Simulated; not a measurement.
# Ag3Sb: bonding charge in real space, part 2 of 2

For Ag3Sb at its listed geometry, this session asks how the density differs from that of free atoms, which states sit where, how the density follows a moved atom and how compression changes the bonding charge.

DFT PBE, scalar-relativistic, plane waves, PAW.

## 5. Moving Ag1 by 0.10 Å

The shift is (0.000, 0.100, 0.000) Å; all periodic copies of the atom move with it.

Contents of input.yaml:

```yaml
crystal:
  lattice:
    - [2.99, 0.0, 0.0]
    - [0.0, 4.82, 0.0]
    - [0.0, 0.0, 5.225]
  atoms:
    - { symbol: Ag, position: [0.5, 0.020746888, 0.5] }
    - { symbol: Ag, position: [0.0, 0.5, 0.35] }
    - { symbol: Ag, position: [0.5, 0.5, 0.83] }
    - { symbol: Sb, position: [0.0, 0.0, 0.0] }
basis:
  ecutwfc: 420
  fft_grid_basis: typed
kpoints:
  mp_grid: { grid: [12, 8, 8] }
hamiltonian:
  xc: pbe
  pseudopotentials: { kind: paw }
scf:
  occupations: { method: gaussian, width: 0.05 }
output:
  forces: true
  stress: true
  eigenvalues: true
  bader: true
  write_density: true
  volumetric_format: npy
```

Launch:

```sh
> dft run input.yaml --threads 1 --pin off --max-ram 2560MiB --backend cpu --events-out ev --progress --plain --runs-dir out
```

What it wrote:

```text
Warning: RAYON_NUM_THREADS=1 ignored (pool sized by the plan → 1); use --threads N
Engine: dft, aarch64-unknown-linux-gnu
Pseudopotentials: kind: paw
Pseudopotential: Ag, paw, valence charge 19, recommended cutoff 420 eV (normal), Ag.paw
Pseudopotential: Sb, paw, valence charge 15, recommended cutoff 420 eV (normal), Sb.paw
Functional definition: PBE
  parameter kappa = 0.804
  parameter beta = 0.06672455060314922
  exchange = pbe_x(kappa = kappa, mu = beta*pi^2/3)
  correlation = pbe_c(beta = beta)
Crystal: 4 atoms, lattice volume = 75.302 Å³
Basis set: ecut = 420 eV, 1441 PW (Γ), exchange–correlation on 40×72×72 points (8 copies of the dense FFT grid, shifted against one another)
Bands: 44, of which v1, the nominal top of the filled ones, is band 36 counted from 1 (35 counted from 0)
Symmetry: 2 space group operations
Space group: Pm (ITA 6), of the structure as read, at distance tolerance 4.2e-5 Å
k-points: 238 of 768 (time reversal used)
Non-local potential: Ag, projectors of the file, l = 0: 3, l = 1: 2, l = 2: 2, l = 3: 1
Non-local potential: Sb, projectors of the file, l = 0: 2, l = 1: 2, l = 2: 2, l = 3: 2
PAW form: soft (Blöchl's): semilocal exchange-correlation on the pseudo side does not see the compensation charge
PAW one-centre angular grid: Ag, 590 points (default); XC on 64 Gauss nodes
PAW one-centre angular grid: Sb, 590 points (default); XC on 64 Gauss nodes
Initial density: superposition of atomic densities (neutral atoms: chi_scale 0, normalization atom), corrected by the library's trained network
Initial wavefunctions: pseudopotential atomic-orbital guess
Functional: x = pbe(κ = 0.804, μ = 0.2195149727645171), c = pbe(β = 0.06672455060314922)
SCF iter   1: F=—  HF=-29255.661261 eV  |F-HF|=—  |Δ(HF+E_count)|=         —  Δρ=2.00e-3  dr2=3.92e-3  ethr=1.77e-3  ⟨swp⟩=6.5  Hψ=40886  notcnv=0  defer=67
preconditioner: auto → Kerker (q_TF=auto, 2.708 Å⁻¹)  [metal: Δε(μ)=0.016 eV  Ē_g=15.333 eV  σ=0.050 eV  W_gap=0.18  n_scr=22 (ndim 8)  ℏωp=29.6 eV  f_vac=0.000  D(μ)=1.17/eV (n_scr^D=4)]
SCF iter   2: F=—  HF=-29255.661372 eV  |F-HF|=—  |Δ(HF+E_count)|=   1.10e-4  Δρ=1.14e-3  dr2=1.53e-3  ethr=5.44e-6  ⟨swp⟩=2.1  Hψ=16445  notcnv=0  defer=289
SCF iter   3: F=—  HF=-29255.661334 eV  |F-HF|=—  |Δ(HF+E_count)|=   3.76e-5  Δρ=3.12e-4  dr2=1.83e-4  ethr=2.13e-6  ⟨swp⟩=2.2  Hψ=12631  notcnv=0  defer=289
SCF iter   4: F=—  HF=-29255.661299 eV  |F-HF|=—  |Δ(HF+E_count)|=   3.50e-5  Δρ=1.18e-4  dr2=1.17e-5  ethr=2.54e-7  ⟨swp⟩=2.1  Hψ=13614  notcnv=0  defer=289
SCF iter   5: F=—  HF=-29255.661209 eV  |F-HF|=—  |Δ(HF+E_count)|=   8.97e-5  Δρ=3.29e-5  dr2=1.77e-6  ethr=1.62e-8  ⟨swp⟩=2.0  Hψ=14363  notcnv=0  defer=289
SCF iter   6: F=—  HF=-29255.661209 eV  |F-HF|=—  |Δ(HF+E_count)|=   3.10e-7  Δρ=1.23e-5  dr2=2.23e-7  ethr=2.46e-9  ⟨swp⟩=2.0  Hψ=15497  notcnv=0  defer=289
SCF iter   7: F=-29255.661209 eV  HF=-29255.661209 eV  |F-HF|=1.14e-8  |Δ(HF+E_count)|=   6.36e-8  Δρ=3.60e-6  dr2=1.81e-8  ethr=1.39e-10  ⟨swp⟩=8.9  Hψ=43509  notcnv=0
SCF 1 converged in 7 iterations: F = -29255.661209 eV  dr2 = 1.81e-8
SCF converged after 7 iterations
Free energy (F): -29255.661209 eV
Harris-Foulkes:  -29255.661209 eV  (|F-HF|=1.14e-8)
Internal energy: -29255.659747 eV  (E = F + TS)
E sigma→0 (E₀):  -29255.660478 eV
Entropy (-TS):   -0.001462 eV (-0.366 meV/atom)
Fermi energy:    16.424267 eV
--- Per-component energies (eV) ---
  E_band       = -855.067484
  E_kinetic    = 1791.452855
  E_local      = -8336.284376  (includes V_loc(G=0)·N_el)
  E_nonlocal   = 602.812926
  E_hartree    = 3809.454382
  E_xc         = -694.463237
  E_vxc        = -802.886371  (∫ρ·V_xc dr)
  E_paw        = -16281.619056  (= ΣΔE_a)
  E_vpaw       = -1729.069711  (= ΣTr[D̂ρ^β])
  E_aug_tail   = 0.000938  (compensation charges beyond the density's cutoff)
  E_ewald      = -10147.014178
  E_smearing   = -0.001462  (= −TS)
  E_closure    = -0.000000  (closes the sum)
  Σ components = -29255.661209   (vs F -29255.661209, Δ=0.00e0)
--- Forces (eV/Å), atoms counted from 1 ---
  atom   1  Ag     0.00000000    -0.40925333    -0.04116866
  atom   2  Ag     0.00000000     0.34096535    -0.13700090
  atom   3  Ag     0.00000000     0.16558310    -0.06094162
  atom   4  Sb     0.00000000    -0.09729388     0.23910126
  max |Σ_I F_I| component: 9.92e-6 eV/Å
--- Stress (GPa, compression-positive) ---
        9.921073       0.000000       0.000000
        0.000000       4.971681       0.004261
        0.000000       0.004261       4.686564
  P = ⅓ Tr σ = 6.5264 GPa (65.264 kbar)
--- Band table (eV; the first three rows and the last of 238) ---
  k-point 0: bands = ["-76.0065", "-75.9733", "-75.7608", "-39.5454", "-39.5030", "-39.4601", "-39.4458", "-39.4274", "-39.4195", "-39.2542", "-39.2362", "-39.1821", "-13.1643", "-12.9894", "-12.9893", "-12.9849", "-12.9771", "4.3137", "9.8480", "10.2602", "10.3070", "10.3296", "11.1485", "11.4230", "11.4842", "11.5496", "11.6267", "11.6664", "11.9892", "12.1186", "12.2961", "12.9558", "13.0075", "13.0820", "13.3923", "14.2167", "16.5301", "20.1263", "20.4251", "21.0416", "22.3748", "23.0130", "26.3114", "28.7793"]
  k-point 1: bands = ["-76.0065", "-75.9733", "-75.7608", "-39.5454", "-39.5030", "-39.4592", "-39.4457", "-39.4275", "-39.4195", "-39.2543", "-39.2371", "-39.1822", "-13.1643", "-12.9893", "-12.9892", "-12.9849", "-12.9771", "4.3600", "9.8379", "10.1857", "10.3147", "10.3595", "11.0161", "11.4338", "11.4574", "11.5727", "11.5853", "11.6588", "11.9819", "12.1109", "12.1464", "12.9004", "12.9117", "13.0062", "13.4866", "14.8903", "16.5800", "19.6534", "19.9580", "21.1315", "23.1680", "23.6242", "26.2085", "27.8933"]
  k-point 2: bands = ["-76.0065", "-75.9733", "-75.7609", "-39.5453", "-39.5029", "-39.4571", "-39.4456", "-39.4276", "-39.4196", "-39.2543", "-39.2393", "-39.1823", "-13.1642", "-12.9891", "-12.9888", "-12.9849", "-12.9771", "4.4798", "9.5629", "10.1547", "10.3727", "10.4372", "10.8586", "11.3159", "11.4548", "11.4801", "11.6621", "11.6926", "11.9671", "12.0039", "12.0923", "12.5071", "12.7425", "13.0090", "14.0922", "15.5334", "17.0893", "18.7128", "19.5152", "21.3633", "24.6598", "24.8699", "25.5127", "26.4004"]
  k-point 237: bands = ["-76.0029", "-75.9699", "-75.7576", "-39.5425", "-39.5044", "-39.4902", "-39.4808", "-39.4618", "-39.4100", "-39.2577", "-39.2362", "-39.2314", "-13.0675", "-13.0548", "-12.9814", "-12.9774", "-12.9263", "7.3861", "9.9807", "10.0725", "10.4422", "10.6680", "11.0309", "11.2071", "11.2834", "11.6010", "11.9375", "12.0615", "12.3874", "12.4561", "12.6539", "12.8976", "13.0068", "13.0188", "14.3914", "14.5568", "16.3871", "18.1548", "18.2359", "19.1211", "23.0635", "24.4122", "25.3772", "27.0069"]
--- Bader charges: 4 sites ---
  site symbol  charge [e]  shift [e]
     0     Ag     -0.0465     0.0000
     1     Ag     -0.0547     0.0000
     2     Ag     -0.0500     0.0000
     3     Sb      0.1512     0.0000
  estimated error of the sums over rays = 4.7e-4 e
```

It took 2.2 min on 1 thread of Arm Neoverse N1, shared host; peak memory 0.71 GiB.

Change of the density less the rigid motion of the neutral atom's own density.

About 0.05 e is rearranged in the cell. The largest gain outside the cores, 0.02 e/Å³, lies at the edge of the Ag core regions, and the largest loss, 0.01 e/Å³, at the edge of the Ag core regions.

The force on it changes by 0.41 eV/Å along the move, against it: a stiffness of about 4.1 eV/Å² for this sublattice shift.

## 6. The cell at 94 % of its volume

Fractional coordinates and the k mesh are kept.

Contents of input.yaml:

```yaml
crystal:
  lattice:
    - [2.9289624651, 0.0, 0.0]
    - [0.0, 4.721605044, 0.0]
    - [0.0, 0.0, 5.118337418]
  atoms:
    - { symbol: Ag, position: [0.5, 0.0, 0.5] }
    - { symbol: Ag, position: [0.0, 0.5, 0.35] }
    - { symbol: Ag, position: [0.5, 0.5, 0.83] }
    - { symbol: Sb, position: [0.0, 0.0, 0.0] }
basis:
  ecutwfc: 420
  fft_grid_basis: typed
kpoints:
  mp_grid: { grid: [12, 8, 8] }
hamiltonian:
  xc: pbe
  pseudopotentials: { kind: paw }
scf:
  occupations: { method: gaussian, width: 0.05 }
output:
  forces: true
  stress: true
  eigenvalues: true
  bader: true
  write_density: true
  volumetric_format: npy
  elf: true
```

Launch:

```sh
> dft run input.yaml --threads 1 --pin off --max-ram 2560MiB --backend cpu --events-out ev --progress --plain --runs-dir out
```

What it wrote:

```text
Warning: RAYON_NUM_THREADS=1 ignored (pool sized by the plan → 1); use --threads N
[... 9 set-up lines as earlier in the session ...]
Crystal: 4 atoms, lattice volume = 70.784 Å³
Basis set: ecut = 420 eV, 1379 PW (Γ), exchange–correlation on 40×64×72 points (8 copies of the dense FFT grid, shifted against one another)
Bands: 44, of which v1, the nominal top of the filled ones, is band 36 counted from 1 (35 counted from 0)
[... 1 set-up line as earlier in the session ...]
Space group: Pmm2 (ITA 25), of the structure as read, at distance tolerance 4.1e-5 Å
k-points: 175 of 768 (time reversal used)
[... 8 set-up lines as earlier in the session ...]
SCF iter   1: F=—  HF=-29255.401015 eV  |F-HF|=—  |Δ(HF+E_count)|=         —  Δρ=2.16e-3  dr2=3.61e-3  ethr=1.77e-3  ⟨swp⟩=6.5  Hψ=30164  notcnv=0  defer=43
preconditioner: auto → Kerker (q_TF=auto, 2.736 Å⁻¹)  [metal: Δε(μ)=0.006 eV  Ē_g=15.767 eV  σ=0.050 eV  W_gap=0.07  n_scr=22 (ndim 8)  ℏωp=30.6 eV  f_vac=0.000  D(μ)=1.29/eV (n_scr^D=8)]
SCF iter   2: F=—  HF=-29255.401154 eV  |F-HF|=—  |Δ(HF+E_count)|=   1.38e-4  Δρ=1.24e-3  dr2=1.45e-3  ethr=5.01e-6  ⟨swp⟩=2.1  Hψ=12004  notcnv=0  defer=208
SCF iter   3: F=—  HF=-29255.401134 eV  |F-HF|=—  |Δ(HF+E_count)|=   1.98e-5  Δρ=3.10e-4  dr2=1.40e-4  ethr=2.02e-6  ⟨swp⟩=2.0  Hψ=10514  notcnv=0  defer=208
SCF iter   4: F=—  HF=-29255.401104 eV  |F-HF|=—  |Δ(HF+E_count)|=   3.00e-5  Δρ=1.18e-4  dr2=1.21e-5  ethr=1.94e-7  ⟨swp⟩=2.1  Hψ=10106  notcnv=0  defer=208
SCF iter   5: F=—  HF=-29255.401036 eV  |F-HF|=—  |Δ(HF+E_count)|=   6.77e-5  Δρ=3.28e-5  dr2=1.45e-6  ethr=1.68e-8  ⟨swp⟩=2.0  Hψ=10548  notcnv=0  defer=208
SCF iter   6: F=—  HF=-29255.401036 eV  |F-HF|=—  |Δ(HF+E_count)|=   2.07e-7  Δρ=1.34e-5  dr2=2.03e-7  ethr=2.02e-9  ⟨swp⟩=2.0  Hψ=11425  notcnv=0  defer=208
SCF iter   7: F=-29255.401036 eV  HF=-29255.401036 eV  |F-HF|=1.42e-8  |Δ(HF+E_count)|=   6.19e-8  Δρ=3.84e-6  dr2=2.06e-8  ethr=1.39e-10  ⟨swp⟩=8.5  Hψ=32202  notcnv=0
SCF 1 converged in 7 iterations: F = -29255.401036 eV  dr2 = 2.06e-8
SCF converged after 7 iterations
Free energy (F): -29255.401036 eV
Harris-Foulkes:  -29255.401036 eV  (|F-HF|=1.42e-8)
Internal energy: -29255.399462 eV  (E = F + TS)
E sigma→0 (E₀):  -29255.400249 eV
Entropy (-TS):   -0.001574 eV (-0.393 meV/atom)
Fermi energy:    17.821211 eV
--- Per-component energies (eV) ---
  E_band       = -770.249492
  E_kinetic    = 1795.272594
  E_local      = -7986.531141  (includes V_loc(G=0)·N_el)
  E_nonlocal   = 602.482797
  E_hartree    = 3676.426250
  E_xc         = -696.552466
  E_vxc        = -805.786525  (∫ρ·V_xc dr)
  E_paw        = -16281.357438  (= ΣΔE_a)
  E_vpaw       = -1728.542234  (= ΣTr[D̂ρ^β])
  E_aug_tail   = 0.000952  (compensation charges beyond the density's cutoff)
  E_ewald      = -10365.141010
  E_smearing   = -0.001574  (= −TS)
  E_closure    = -0.000000  (closes the sum)
  Σ components = -29255.401036   (vs F -29255.401036, Δ=0.00e0)
--- Forces (eV/Å), atoms counted from 1 ---
  atom   1  Ag     0.00000000    -0.00000000    -0.04131066
  atom   2  Ag     0.00000000     0.00000000    -0.21007747
  atom   3  Ag     0.00000000    -0.00000000    -0.03391097
  atom   4  Sb     0.00000000    -0.00000000     0.28528899
  max |Σ_I F_I| component: 1.01e-5 eV/Å
--- Stress (GPa, compression-positive) ---
       18.241034      -0.000000      -0.000000
       -0.000000      12.131619       0.000000
       -0.000000       0.000000      11.749912
  P = ⅓ Tr σ = 14.0409 GPa (140.409 kbar)
--- Band table (eV; the first three rows and the last of 175) ---
  k-point 0: bands = ["-74.8311", "-74.7963", "-74.5598", "-38.3819", "-38.3397", "-38.2809", "-38.2622", "-38.2463", "-38.2353", "-38.0537", "-38.0345", "-37.9660", "-11.9237", "-11.7147", "-11.7089", "-11.7086", "-11.6960", "5.1927", "10.8333", "11.2716", "11.3021", "11.3301", "12.2055", "12.6007", "12.6393", "12.6785", "12.7479", "12.8054", "13.2222", "13.2892", "13.5211", "14.2789", "14.2964", "14.3041", "14.5892", "15.6059", "17.9459", "21.6980", "21.8611", "22.6655", "24.2107", "24.6083", "28.0853", "30.6625"]
  k-point 1: bands = ["-74.8311", "-74.7963", "-74.5598", "-38.3818", "-38.3397", "-38.2796", "-38.2621", "-38.2463", "-38.2353", "-38.0537", "-38.0359", "-37.9661", "-11.9237", "-11.7144", "-11.7088", "-11.7085", "-11.6960", "5.2450", "10.8177", "11.1839", "11.3239", "11.3573", "12.0730", "12.6069", "12.6258", "12.6617", "12.7245", "12.8051", "13.2133", "13.2803", "13.3430", "14.1868", "14.2124", "14.3063", "14.6595", "16.3189", "17.9633", "21.1484", "21.4914", "22.7689", "24.9797", "25.2465", "27.9544", "29.7394"]
  k-point 2: bands = ["-74.8310", "-74.7963", "-74.5598", "-38.3816", "-38.3395", "-38.2763", "-38.2619", "-38.2465", "-38.2354", "-38.0537", "-38.0395", "-37.9663", "-11.9236", "-11.7138", "-11.7086", "-11.7085", "-11.6960", "5.3813", "10.5082", "11.1620", "11.3875", "11.4401", "11.9153", "12.4253", "12.6027", "12.6224", "12.8079", "12.8532", "13.1842", "13.1952", "13.2581", "13.7374", "14.0319", "14.3114", "15.3389", "17.0083", "18.4659", "20.1274", "21.1027", "23.0371", "26.5244", "26.5444", "27.1557", "28.2240"]
  k-point 174: bands = ["-74.8261", "-74.7917", "-74.5554", "-38.3792", "-38.3379", "-38.3216", "-38.3143", "-38.2841", "-38.2211", "-38.0588", "-38.0357", "-38.0284", "-11.8067", "-11.7931", "-11.7041", "-11.6990", "-11.6338", "8.4518", "10.9475", "11.0569", "11.4657", "11.7216", "12.1564", "12.2904", "12.3152", "12.7229", "13.1205", "13.2574", "13.6009", "13.8149", "13.9063", "14.2078", "14.3258", "14.3284", "15.6506", "15.7906", "17.6051", "19.6657", "19.7562", "20.7082", "24.7685", "26.2066", "27.0311", "28.7510"]
--- Bader charges: 4 sites ---
  site symbol  charge [e]  shift [e]
     0     Ag     -0.0580     0.0000
     1     Ag     -0.0653     0.0000
     2     Ag     -0.0634     0.0000
     3     Sb      0.1867     0.0000
  estimated error of the sums over rays = 4.9e-4 e
```

It took 2 min on 1 thread of Arm Neoverse N1, shared host; peak memory 0.57 GiB.

Deformation density at this volume.

Deformation density in a lattice plane of the grid's cell (edges 2.93 and 5.12 Å, at 0.000 of the third edge), which holds Ag and Sb.

Values in 10⁻³ e/Å³, 12 rows by 6 columns:
```
   6.09  -21.64   -3.09   19.83   -3.09  -21.64
 -21.23  -12.06    9.76   19.20    9.76  -12.06
   1.78   11.82   16.72   10.21   16.72   11.82
  16.89   12.46  -16.93  -51.57  -16.93   12.46
  20.92   -4.95  -74.56  -79.16  -74.56   -4.95
  23.07  -18.36  -69.69 -102.91  -69.69  -18.36
  24.66   -7  -78.12  -85.16  -78.12   -7.00
  25.68   16.74  -15.75  -44.35  -15.75   16.74
  14.02   19.33   19.13   12.84   19.13   19.33
 -19  -10.07    4.91   12.45    4.91  -10.07
   1.41  -20.88   -9.82   10.43   -9.82  -20.88
  50.75   -1.23   -9.40   18.31   -9.40   -1.23
```
Columns run along the first of these edges and rows up along the second, over one cell in 6 and 12 even steps from the bottom left corner. Atoms in the plane (fractional): Ag at (0.50, 0.50), Sb at (0.00, 0.00).

> Describe the bonding charge.

- Ag–Ag (2.86 Å): Δρ is +0.03 e/Å³ at the midpoint.
- Ag–Sb (2.91 Å): Δρ is +0.02 e/Å³ at the midpoint.
- Sb–Sb (2.93 Å): Δρ is +0.02 e/Å³ at the midpoint.
- Outside the cores the largest gain is 0.04 e/Å³, 1.7 Å from a Ag nucleus, and the largest loss 0.04 e/Å³, at the edge of the Ag core regions.
- In all about 0.19 e an atom is rearranged against the free atoms.
- Bader charges: Ag −0.06 and Sb +0.19 e.

## 7. Results

The summary covers parts 1 to 2.

```
                          quantity                                                            value
                   gap on the mesh                                                     none (metal)
                          pressure                                                          6.3 GPa
                     Bader charges                                    Ag -0.06 to -0.05, Sb +0.15 e
     the states at the Fermi level                      Sb 5p (45 %), Ag 5s (30 %) and Ag 4d (15 %)
stiffness against the shift of Ag1                                                        4.1 eV/Å²
                    at 94 % volume  14.0 GPa, gap none (metal), Bader Ag -0.07 to -0.06, Sb +0.19 e
```

What this shows: Ag–Ag (2.92 Å): Δρ is +0.03 e/Å³ at the midpoint. Ag–Sb (2.97 Å): Δρ is +0.02 e/Å³ at the midpoint. Ag–Ag goes from 2.92 to 2.86 Å with the volume, and the deformation density at its midpoint stays at +0.03 e/Å³. The runs treat Sb without spin-orbit coupling.
